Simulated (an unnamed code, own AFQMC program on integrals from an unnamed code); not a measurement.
# C₂H₆ClFOSi (singlet): AFQMC on the coupled-cluster ladder, def2-SVP

Aim: compute C₂H₆ClFOSi (singlet) with auxiliary-field quantum Monte Carlo on the same integrals as coupled cluster, and set the energies side by side.

The runs use the unnamed code, Gaussian basis, and an in-house AFQMC program on its integrals; all values are calculated; def2-SVP, frozen cores.

Plan: PBE (unrestricted); CCSD(T) on RHF; r2SCAN (unrestricted); CCSD(T) on RHF; PBE0 (unrestricted); MP2 on RHF; PBE (unrestricted); B3LYP (unrestricted); r2SCAN (unrestricted); PBE0 (unrestricted); B3LYP (unrestricted); wB97M-V (unrestricted); wB97M-V (unrestricted); B2PLYP (unrestricted); B2PLYP (unrestricted); Phaseless AFQMC, CISD trial on RHF; UHF.

18 further runs of the same task are left out: 3 that didn't finish, 15 set aside as unsound or not needed.

## (1) The geometry

The geometry is a PBE0/def2-SVP stationary point (not a proven minimum).

12 atoms, charge 0, spin multiplicity 1.

Atoms are counted from 1 here; the program's logs count them from 0.

Bond lengths: C1–C2 1.509 Å, C1–H7 1.100 Å, C1–H8 1.100 Å, C1–H9 1.100 Å, C2–O3 1.418 Å, C2–H10 1.104 Å, C2–H11 1.105 Å, O3–Si4 1.630 Å, Si4–F5 1.615 Å, Si4–Cl6 2.054 Å, Si4–H12 1.471 Å. Angles: C2–C1–H7 110.6°, C2–C1–H8 110.3°, C2–C1–H9 110.7°, H7–C1–H8 108.4°, H7–C1–H9 108.2°, H8–C1–H9 108.4°, C1–C2–O3 109.4°, C1–C2–H10 110.6°, C1–C2–H11 110.6°, O3–C2–H10 109.1°, O3–C2–H11 109.7°, H10–C2–H11 107.3°, C2–O3–Si4 128.5°, O3–Si4–F5 110.9°, O3–Si4–Cl6 110.5°, O3–Si4–H12 108.7°, F5–Si4–Cl6 106.0°, F5–Si4–H12 109.3° and more.

As a file:

```xyz
12

C     1.2063   -1.1732   -0.9713
C     0.6928    0.0753   -0.2973
O    -0.6993   -0.0545   -0.0610
Si   -1.6489    0.8320    0.9229
F    -1.8039    2.3405    0.3687
Cl   -0.7989    0.9960    2.7856
H     0.6842   -1.3421   -1.9246
H     2.2835   -1.0820   -1.1761
H     1.0470   -2.0538   -0.3315
H     0.8713    0.9608   -0.9322
H     1.2184    0.2448    0.6594
H    -2.9754    0.2009    0.9913
```

## (2) PBE (unrestricted)

Contents of in.yaml:

```yaml
crystal:
  periodic: [false, false, false]
  atoms:
    - {symbol: C, position_ang: [1.206284, -1.173247, -0.971284]}
    - {symbol: C, position_ang: [0.692794, 0.075341, -0.297318]}
    - {symbol: O, position_ang: [-0.699268, -0.054451, -0.061014]}
    - {symbol: Si, position_ang: [-1.648938, 0.832009, 0.922915]}
    - {symbol: F, position_ang: [-1.803865, 2.340515, 0.368721]}
    - {symbol: Cl, position_ang: [-0.798884, 0.996043, 2.785643]}
    - {symbol: H, position_ang: [0.684165, -1.342141, -1.924589]}
    - {symbol: H, position_ang: [2.283506, -1.081966, -1.176054]}
    - {symbol: H, position_ang: [1.047024, -2.053791, -0.331504]}
    - {symbol: H, position_ang: [0.871276, 0.960840, -0.932244]}
    - {symbol: H, position_ang: [1.218393, 0.244760, 0.659369]}
    - {symbol: H, position_ang: [-2.975387, 0.200890, 0.991259]}
basis:
  gaussian: {orbitals: def2-SVP}
magnetization: {spin_polarized: true, initial_magnetization: 0}
hamiltonian: {xc: {name: PBE}}
output: {orbitals: {seedname: orbitals}}
```

Command:

```console
dft run in.yaml --threads 1 --pin off --events-out ev --progress --plain --max-ram 5632MiB --backend cpu
```

What it wrote:

```text
Functional definition: PBE
  name "PBE"
  cite "Perdew, Burke & Ernzerhof, Phys. Rev. Lett. 77, 3865 (1996) doi:10.1103/PhysRevLett.77.3865"
  parent pbe
  parameter kappa = 0.804
  parameter beta = 0.06672455060314922
  exchange = pbe_x(kappa = kappa, mu = beta*pi^2/3)
  correlation = pbe_c(beta = beta)
1346 factors; their error is unknown
mean field evaluation 1: about -27301.5944 eV, gradient 4.8e1 eV
mean field evaluation 2: about -27273.2187 eV, gradient 9.6e1 eV
mean field evaluation 4: about -27311.3094 eV, gradient 6.6e0 eV
mean field evaluation 8: about -27311.4673 eV, gradient 1.4e-1 eV
mean field evaluation 16: about -27311.3851 eV, gradient 1.6e-4 eV
mean field -27311.38510635 eV, -1003.6748903366 hartree, gradient 5.9e-5 eV, S^2 0.000000; 0 other end points of the search recorded, 0 dependent functions left out
reference -27311.38514209 eV, -1003.6748916499 hartree; 33, 33 occupied and 89, 89 virtual orbitals, 1346 factors
Total energy: -27311.38514209 eV, -1003.6748916499 hartree
```

Wall time 4.7 s (1 thread of AMD EPYC 7R13 (Zen 3), shared host); peak memory 0.73 GiB.

From the report: ⟨S²⟩ of the determinant 0.000 (pure singlet: 0.00).

## (3) CCSD(T) on RHF

Changes to in.yaml since step 2:

```diff
@@ -17,4 +17,3 @@
   gaussian: {orbitals: def2-SVP}
-magnetization: {spin_polarized: true, initial_magnetization: 0}
-hamiltonian: {xc: {name: PBE}}
-output: {orbitals: {seedname: orbitals}}
+magnetization: {spin_polarized: false}
+correlation: {method: ccsd_t, electrons: outside_noble_gas, hamiltonian_folder: ham}
```

Command:

```console
dft run in.yaml --threads 1 --pin off --events-out ev --progress --plain --max-ram 16896MiB --backend cuda --devices 0, --max-vram 18GiB
```

What it wrote, cut to the lines that bear on the results:

```text
Functional definition: HF
  name "HF"
  cite "Fock, Z. Phys. 61, 126 (1930) doi:10.1007/BF01340294"
  parent pbe
[...]
1186 factors; integrals over basis functions are off by at most 1.2e-3 eV
[...]
mean field -27257.45568591 eV, -1001.6930206900 hartree, gradient 1.4e-6 eV, S^2 0.000000; 0 other end points of the search recorded, 0 dependent functions left out
14 core orbitals not correlated: weight in the atoms' cores, before any rotation towards them, 1.000 or more for the frozen orbitals, at most 0.000 for the correlated occupied ones
reference -27257.45568591 eV, -1001.6930206900 hartree; 19, 19 occupied and 89, 89 virtual orbitals, 1186 factors
second order -23.87203079 eV of doubles, -0.00000000 eV of singles
cycle   1  -24.66117736 eV  change   -7.9e-1 eV  update   1.0e-1
[...]
cycle   8  -25.34004868 eV  change    3.5e-5 eV  update   3.2e-5
perturbative correction -0.57615797 eV, -0.0211734148 hartree
Total energy: -27283.37189256 eV, -1002.6454237179 hartree
```

Run time: 5.5 s. Hardware: 1 × NVIDIA H100 80GB HBM3 with 1 thread of AMD EPYC 7R13 (Zen 3), shared host; peak host memory 0.81 GiB.

From the report: correlation -25.9162 eV; T1 0.010; largest double amplitude 0.02.

This run also writes the integrals to the folder ham.

## (4) r2SCAN (unrestricted)

Changes to in.yaml since step 3:

```diff
@@ -17,3 +17,3 @@
   gaussian: {orbitals: def2-SVP}
-magnetization: {spin_polarized: false}
-correlation: {method: ccsd_t, electrons: outside_noble_gas, hamiltonian_folder: ham}
+magnetization: {spin_polarized: true, initial_magnetization: 0}
+hamiltonian: {xc: {name: r2SCAN}}
```

Command:

```console
dft run in.yaml --threads 1 --pin off --events-out ev --progress --plain --max-ram 5632MiB --backend cpu
```

What it wrote:

```text
Functional definition: r2SCAN
  name "r2SCAN"
  cite "Furness, Kaplan, Ning, Perdew & Sun, J. Phys. Chem. Lett. 11, 8208 (2020) doi:10.1021/acs.jpclett.0c02405"
  cite "Furness, Kaplan, Ning, Perdew & Sun, J. Phys. Chem. Lett. 11, 9248 (2020) doi:10.1021/acs.jpclett.0c03077"
  parent r2scan
  parameter k0 = 0.174
  parameter k1 = 0.065
  parameter a1 = 4.9479
  exchange = r2scan_x(k0 = k0, k1 = k1, a1 = a1)
  correlation = r2scan_c
1346 factors; their error is unknown
mean field evaluation 1: about -27315.6259 eV, gradient 4.4e1 eV
mean field evaluation 2: about -27301.1786 eV, gradient 7.5e1 eV
mean field evaluation 4: about -27323.5902 eV, gradient 4.0e0 eV
mean field evaluation 8: about -27323.5692 eV, gradient 1.8e-1 eV
mean field evaluation 16: about -27323.5693 eV, gradient 2.0e-5 eV
mean field -27323.56931934 eV, -1004.1226519052 hartree, gradient 2.0e-5 eV, S^2 0.000000; 0 other end points of the search recorded, 0 dependent functions left out
reference -27323.56933065 eV, -1004.1226523209 hartree; 33, 33 occupied and 89, 89 virtual orbitals, 1346 factors
Total energy: -27323.56933065 eV, -1004.1226523209 hartree
```

It took 9.5 s on 1 thread of AMD EPYC 7R13 (Zen 3), shared host; peak memory 0.73 GiB.

From the report: ⟨S²⟩ of the determinant 0.000 (pure singlet: 0.00).

## (5) CCSD(T) on RHF

Changes to in.yaml since step 4:

```diff
@@ -16,4 +16,4 @@
 basis:
-  gaussian: {orbitals: def2-SVP}
-magnetization: {spin_polarized: true, initial_magnetization: 0}
-hamiltonian: {xc: {name: r2SCAN}}
+  gaussian: {orbitals: def2-TZVPP}
+magnetization: {spin_polarized: false}
+correlation: {method: ccsd_t, electrons: outside_noble_gas}
```

Command:

```console
dft run in.yaml --threads 1 --pin off --events-out ev --progress --plain --max-ram 16896MiB --backend cuda --devices 0, --max-vram 18GiB
```

What it wrote, cut to the lines that bear on the results:

```text
Functional definition: HF
  name "HF"
  cite "Fock, Z. Phys. 61, 126 (1930) doi:10.1007/BF01340294"
  parent pbe
[...]
1743 factors; integrals over basis functions are off by at most 9.8e-4 eV
[...]
mean field -27273.26652563 eV, -1002.2740583328 hartree, gradient 6.3e-6 eV, S^2 0.000000; 0 other end points of the search recorded, 0 dependent functions left out
14 core orbitals not correlated: weight in the atoms' cores, before any rotation towards them, 1.000 or more for the frozen orbitals, at most 0.000 for the correlated occupied ones
reference -27273.26652563 eV, -1002.2740583328 hartree; 19, 19 occupied and 259, 259 virtual orbitals, 1743 factors
second order -30.96227926 eV of doubles, -0.00000000 eV of singles
cycle   1  -31.44243162 eV  change   -4.8e-1 eV  update   1.1e-1
[...]
cycle   9  -32.25866489 eV  change   -1.7e-5 eV  update   1.4e-5
perturbative correction -1.17704257 eV, -0.0432555164 hartree
Total energy: -27306.70223309 eV, -1003.5027979183 hartree
```

It took 9 s on 1 × NVIDIA H100 80GB HBM3 with 1 thread of AMD EPYC 7R13 (Zen 3), shared host; peak host memory 0.87 GiB.

From the report: correlation -33.4357 eV; T1 0.011; largest double amplitude 0.02.

## (6) PBE0 (unrestricted)

Changes to in.yaml since step 5:

```diff
@@ -16,4 +16,5 @@
 basis:
-  gaussian: {orbitals: def2-TZVPP}
-magnetization: {spin_polarized: false}
-correlation: {method: ccsd_t, electrons: outside_noble_gas}
+  gaussian: {orbitals: def2-SVP}
+magnetization: {spin_polarized: true, initial_magnetization: 0}
+hamiltonian: {xc: {name: PBE0}}
+output: {orbitals: {seedname: orbitals}}
```

Command:

```console
dft run in.yaml --threads 1 --pin off --events-out ev --progress --plain --max-ram 5632MiB --backend cpu
```

What it wrote:

```text
Functional definition: PBE0
  name "PBE0"
  cite "Adamo & Barone, J. Chem. Phys. 110, 6158 (1999) doi:10.1063/1.478522"
  cite "Perdew, Burke & Ernzerhof, Phys. Rev. Lett. 77, 3865 (1996) doi:10.1103/PhysRevLett.77.3865"
  parent pbe
  parameter a = 0.25
  parameter kappa = 0.804
  parameter beta = 0.06672455060314922
  exchange = (1 - a)*pbe_x(kappa = kappa, mu = beta*pi^2/3) + a*exact_x
  correlation = pbe_c(beta = beta)
1186 factors; integrals over basis functions are off by at most 1.2e-3 eV
mean field evaluation 1: about -27307.3146 eV, gradient 3.9e1 eV
mean field evaluation 2: about -27301.8432 eV, gradient 5.5e1 eV
mean field evaluation 4: about -27313.5290 eV, gradient 2.1e0 eV
mean field evaluation 8: about -27313.7355 eV, gradient 2.4e-1 eV
mean field evaluation 16: about -27313.7357 eV, gradient 5.2e-5 eV
mean field -27313.73573646 eV, -1003.7612743997 hartree, gradient 5.2e-5 eV, S^2 0.000000; 0 other end points of the search recorded, 0 dependent functions left out
reference -27313.73576407 eV, -1003.7612754144 hartree; 33, 33 occupied and 89, 89 virtual orbitals, 1186 factors
Total energy: -27313.73576407 eV, -1003.7612754144 hartree
```

It took 6.5 s on 1 thread of AMD EPYC 7R13 (Zen 3), shared host; peak memory 0.73 GiB.

From the report: ⟨S²⟩ of the determinant 0.000 (pure singlet: 0.00).

## (7) MP2 on RHF

Changes to in.yaml since step 6:

```diff
@@ -16,5 +16,4 @@
 basis:
-  gaussian: {orbitals: def2-SVP}
-magnetization: {spin_polarized: true, initial_magnetization: 0}
-hamiltonian: {xc: {name: PBE0}}
-output: {orbitals: {seedname: orbitals}}
+  gaussian: {orbitals: "def2-QZVPP.json"}
+magnetization: {spin_polarized: false}
+correlation: {method: mp2, electrons: outside_noble_gas}
```

Command:

```console
dft run in.yaml --threads 1 --pin off --events-out ev --progress --plain --max-ram 16896MiB --backend cuda --devices 0, --max-vram 18GiB
```

What it wrote:

```text
Functional definition: HF
  name "HF"
  cite "Fock, Z. Phys. 61, 126 (1930) doi:10.1007/BF01340294"
  parent pbe
  exchange = exact_x
  correlation = 0
3279 factors; integrals over basis functions are off by at most 7.8e-4 eV
mean field evaluation 1: about -27269.5602 eV, gradient 4.6e1 eV
mean field evaluation 2: about -27269.7358 eV, gradient 4.6e1 eV
mean field evaluation 4: about -27274.1433 eV, gradient 4.3e0 eV
mean field evaluation 8: about -27274.2071 eV, gradient 3.0e-1 eV
mean field -27274.20737707 eV, -1002.3086339856 hartree, gradient 2.4e-6 eV, S^2 0.000000; 0 other end points of the search recorded, 0 dependent functions left out
14 core orbitals not correlated: weight in the atoms' cores, before any rotation towards them, 1.000 or more for the frozen orbitals, at most 0.000 for the correlated occupied ones
reference -27274.20737707 eV, -1002.3086339856 hartree; 19, 19 occupied and 515, 515 virtual orbitals, 3279 factors
second order -33.55543637 eV of doubles, -0.00000000 eV of singles
Total energy: -27307.76281344 eV, -1003.5417735274 hartree
```

Run time: 6.5 s. Hardware: 1 × NVIDIA H100 80GB HBM3 with 1 thread of AMD EPYC 7R13 (Zen 3), shared host; peak host memory 1.1 GiB.

## (8) PBE (unrestricted)

Changes to in.yaml since step 7:

```diff
@@ -16,4 +16,5 @@
 basis:
-  gaussian: {orbitals: "def2-QZVPP.json"}
-magnetization: {spin_polarized: false}
-correlation: {method: mp2, electrons: outside_noble_gas}
+  gaussian: {orbitals: def2-TZVP}
+magnetization: {spin_polarized: true, initial_magnetization: 0}
+hamiltonian: {xc: {name: PBE}}
+output: {orbitals: {seedname: orbitals}}
```

The command is unchanged.

What it wrote:

```text
Functional definition: PBE
  name "PBE"
  cite "Perdew, Burke & Ernzerhof, Phys. Rev. Lett. 77, 3865 (1996) doi:10.1103/PhysRevLett.77.3865"
  parent pbe
  parameter kappa = 0.804
  parameter beta = 0.06672455060314922
  exchange = pbe_x(kappa = kappa, mu = beta*pi^2/3)
  correlation = pbe_c(beta = beta)
1439 factors; their error is unknown
mean field evaluation 1: about -27314.3406 eV, gradient 5.7e1 eV
mean field evaluation 2: about -27270.5298 eV, gradient 1.2e2 eV
mean field evaluation 4: about -27326.8589 eV, gradient 9.7e0 eV
mean field evaluation 8: about -27327.1715 eV, gradient 3.2e-1 eV
mean field evaluation 16: about -27327.1379 eV, gradient 6.5e-4 eV
mean field -27327.13792069 eV, -1004.2537955862 hartree, gradient 1.2e-5 eV, S^2 0.000000; 0 other end points of the search recorded, 0 dependent functions left out
reference -27327.13796802 eV, -1004.2537973255 hartree; 33, 33 occupied and 201, 201 virtual orbitals, 1439 factors
Total energy: -27327.13796802 eV, -1004.2537973255 hartree
```

Wall time 4.2 s (1 × NVIDIA H100 80GB HBM3 with 1 thread of AMD EPYC 7R13 (Zen 3), shared host); peak host memory 0.87 GiB.

From the report: ⟨S²⟩ of the determinant 0.000 (pure singlet: 0.00).

## (9) B3LYP (unrestricted)

Changes to in.yaml since step 8:

```diff
@@ -16,5 +16,4 @@
 basis:
-  gaussian: {orbitals: def2-TZVP}
+  gaussian: {orbitals: def2-SVP}
 magnetization: {spin_polarized: true, initial_magnetization: 0}
-hamiltonian: {xc: {name: PBE}}
-output: {orbitals: {seedname: orbitals}}
+hamiltonian: {xc: {name: B3LYP}}
```

Command:

```console
dft run in.yaml --threads 1 --pin off --events-out ev --progress --plain --max-ram 5632MiB --backend cpu
```

What it wrote, cut to the lines that bear on the results:

```text
Functional definition: B3LYP
  name "B3LYP"
  cite "Stephens, Devlin, Chabalowski & Frisch, J. Phys. Chem. 98, 11623 (1994) doi:10.1021/j100096a001"
  cite "Becke, Phys. Rev. A 38, 3098 (1988) doi:10.1103/PhysRevA.38.3098"
  cite "Lee, Yang & Parr, Phys. Rev. B 37, 785 (1988) doi:10.1103/PhysRevB.37.785"
  cite "Vosko, Wilk & Nusair, Can. J. Phys. 58, 1200 (1980) doi:10.1139/p80-159"
[...]
1186 factors; integrals over basis functions are off by at most 1.2e-3 eV
[...]
mean field -27329.44117365 eV, -1004.3384385711 hartree, gradient 5.3e-5 eV, S^2 0.000000; 0 other end points of the search recorded, 0 dependent functions left out
reference -27329.44143273 eV, -1004.3384480920 hartree; 33, 33 occupied and 89, 89 virtual orbitals, 1186 factors
Total energy: -27329.44143273 eV, -1004.3384480920 hartree
```

It took 6.5 s on 1 thread of AMD EPYC 7R13 (Zen 3), shared host; peak memory 0.73 GiB.

From the report: ⟨S²⟩ of the determinant 0.000 (pure singlet: 0.00).

## (10) r2SCAN (unrestricted)

Changes to in.yaml since step 9:

```diff
@@ -16,4 +16,4 @@
 basis:
-  gaussian: {orbitals: def2-SVP}
+  gaussian: {orbitals: def2-TZVP}
 magnetization: {spin_polarized: true, initial_magnetization: 0}
-hamiltonian: {xc: {name: B3LYP}}
+hamiltonian: {xc: {name: r2SCAN}}
```

Command:

```console
dft run in.yaml --threads 1 --pin off --events-out ev --progress --plain --max-ram 16896MiB --backend cuda --devices 0, --max-vram 18GiB
```

What it wrote:

```text
Functional definition: r2SCAN
  name "r2SCAN"
  cite "Furness, Kaplan, Ning, Perdew & Sun, J. Phys. Chem. Lett. 11, 8208 (2020) doi:10.1021/acs.jpclett.0c02405"
  cite "Furness, Kaplan, Ning, Perdew & Sun, J. Phys. Chem. Lett. 11, 9248 (2020) doi:10.1021/acs.jpclett.0c03077"
  parent r2scan
  parameter k0 = 0.174
  parameter k1 = 0.065
  parameter a1 = 4.9479
  exchange = r2scan_x(k0 = k0, k1 = k1, a1 = a1)
  correlation = r2scan_c
1439 factors; their error is unknown
mean field evaluation 1: about -27328.7597 eV, gradient 5.2e1 eV
mean field evaluation 2: about -27306.6253 eV, gradient 9.1e1 eV
mean field evaluation 4: about -27339.2165 eV, gradient 5.7e0 eV
mean field evaluation 8: about -27339.3333 eV, gradient 2.1e-1 eV
mean field evaluation 16: about -27339.2986 eV, gradient 3.4e-4 eV
mean field -27339.29859881 eV, -1004.7006922640 hartree, gradient 6.8e-5 eV, S^2 0.000000; 0 other end points of the search recorded, 0 dependent functions left out
reference -27339.29861356 eV, -1004.7006928062 hartree; 33, 33 occupied and 201, 201 virtual orbitals, 1439 factors
Total energy: -27339.29861356 eV, -1004.7006928062 hartree
```

Run time: 4.6 s. Hardware: 1 × NVIDIA H100 80GB HBM3 with 1 thread of AMD EPYC 7R13 (Zen 3), shared host; peak host memory 0.93 GiB.

From the report: ⟨S²⟩ of the determinant 0.000 (pure singlet: 0.00).

## (11) PBE0 (unrestricted)

Changes to in.yaml since step 10:

```diff
@@ -18,2 +18,3 @@
 magnetization: {spin_polarized: true, initial_magnetization: 0}
-hamiltonian: {xc: {name: r2SCAN}}
+hamiltonian: {xc: {name: PBE0}}
+output: {orbitals: {seedname: orbitals}}
```

The command is unchanged.

What it wrote:

```text
Functional definition: PBE0
  name "PBE0"
  cite "Adamo & Barone, J. Chem. Phys. 110, 6158 (1999) doi:10.1063/1.478522"
  cite "Perdew, Burke & Ernzerhof, Phys. Rev. Lett. 77, 3865 (1996) doi:10.1103/PhysRevLett.77.3865"
  parent pbe
  parameter a = 0.25
  parameter kappa = 0.804
  parameter beta = 0.06672455060314922
  exchange = (1 - a)*pbe_x(kappa = kappa, mu = beta*pi^2/3) + a*exact_x
  correlation = pbe_c(beta = beta)
1467 factors; their error is unknown
mean field evaluation 1: about -27321.1683 eV, gradient 4.7e1 eV
mean field evaluation 2: about -27312.5569 eV, gradient 6.7e1 eV
mean field evaluation 4: about -27329.2244 eV, gradient 3.1e0 eV
mean field evaluation 8: about -27329.2576 eV, gradient 6.3e-2 eV
mean field evaluation 16: about -27329.3307 eV, gradient 9.3e-5 eV
mean field -27329.33071422 eV, -1004.3343792619 hartree, gradient 5.5e-6 eV, S^2 0.000000; 0 other end points of the search recorded, 0 dependent functions left out
reference -27329.33074874 eV, -1004.3343805304 hartree; 33, 33 occupied and 201, 201 virtual orbitals, 1467 factors
Total energy: -27329.33074874 eV, -1004.3343805304 hartree
```

It took 6 s on 1 × NVIDIA H100 80GB HBM3 with 1 thread of AMD EPYC 7R13 (Zen 3), shared host; peak host memory 0.88 GiB.

From the report: ⟨S²⟩ of the determinant 0.000 (pure singlet: 0.00).

## (12) B3LYP (unrestricted)

Changes to in.yaml since step 11:

```diff
@@ -18,3 +18,2 @@
 magnetization: {spin_polarized: true, initial_magnetization: 0}
-hamiltonian: {xc: {name: PBE0}}
-output: {orbitals: {seedname: orbitals}}
+hamiltonian: {xc: {name: B3LYP}}
```

Launched as before.

What it wrote, cut to the lines that bear on the results:

```text
Functional definition: B3LYP
  name "B3LYP"
  cite "Stephens, Devlin, Chabalowski & Frisch, J. Phys. Chem. 98, 11623 (1994) doi:10.1021/j100096a001"
  cite "Becke, Phys. Rev. A 38, 3098 (1988) doi:10.1103/PhysRevA.38.3098"
  cite "Lee, Yang & Parr, Phys. Rev. B 37, 785 (1988) doi:10.1103/PhysRevB.37.785"
  cite "Vosko, Wilk & Nusair, Can. J. Phys. 58, 1200 (1980) doi:10.1139/p80-159"
[...]
1455 factors; their error is unknown
[...]
mean field -27345.33489405 eV, -1004.9225220227 hartree, gradient 9.7e-6 eV, S^2 0.000000; 0 other end points of the search recorded, 0 dependent functions left out
reference -27345.33520384 eV, -1004.9225334071 hartree; 33, 33 occupied and 201, 201 virtual orbitals, 1455 factors
Total energy: -27345.33520384 eV, -1004.9225334071 hartree
```

It took 3.6 s on 1 × NVIDIA H100 80GB HBM3 with 1 thread of AMD EPYC 7R13 (Zen 3), shared host; peak host memory 0.88 GiB.

From the report: ⟨S²⟩ of the determinant 0.000 (pure singlet: 0.00).

## (13) wB97M-V (unrestricted)

Changes to in.yaml since step 12:

```diff
@@ -18,2 +18,3 @@
 magnetization: {spin_polarized: true, initial_magnetization: 0}
-hamiltonian: {xc: {name: B3LYP}}
+hamiltonian: {xc: {name: wB97M-V}}
+output: {orbitals: {seedname: orbitals}}
```

Same command.

What it wrote, cut to the lines that bear on the results:

```text
Functional definition: wB97M-V
  name "wB97M-V"
  cite "Mardirossian & Head-Gordon, J. Chem. Phys. 144, 214110 (2016) doi:10.1063/1.4952647"
  cite "Becke, J. Chem. Phys. 107, 8554 (1997) doi:10.1063/1.475007"
  cite "Vydrov & Van Voorhis, J. Chem. Phys. 133, 244103 (2010) doi:10.1063/1.3521275"
  # Of w^i u^j: cxij and so on, Table III.
[...]
  gx(w, u) = 1 - cx + cx01*u + cx10*w
  gss(w, u) = css00 + css04*u^4 + css10*w + css20*w^2 + css43*w^4*u^3
  gos(w, u) = cos00 + cos10*w + (cos20 + cos21*u)*w^2 + (cos60 + cos61*u)*w^6
[...]
      + integral(e_c_pw_mod_opposite_spin*gos(b97_w_opposite, b97_u_opposite)) + vv10(b, c)
1446 factors; their error is unknown
349 factors; integrals over basis functions are off by at most 2.4e-5 eV
[...]
mean field -27340.67720839 eV, -1004.7513552317 hartree, gradient 3.8e-5 eV, S^2 0.000000; 0 other end points of the search recorded, 0 dependent functions left out
reference -27340.67726091 eV, -1004.7513571619 hartree; 33, 33 occupied and 201, 201 virtual orbitals, 1446 factors
Total energy: -27340.67726091 eV, -1004.7513571619 hartree
```

It took 7.5 s on 1 × NVIDIA H100 80GB HBM3 with 1 thread of AMD EPYC 7R13 (Zen 3), shared host; peak host memory 1.1 GiB.

From the report: ⟨S²⟩ of the determinant 0.000 (pure singlet: 0.00).

(Part 1 of 2 ends here.)
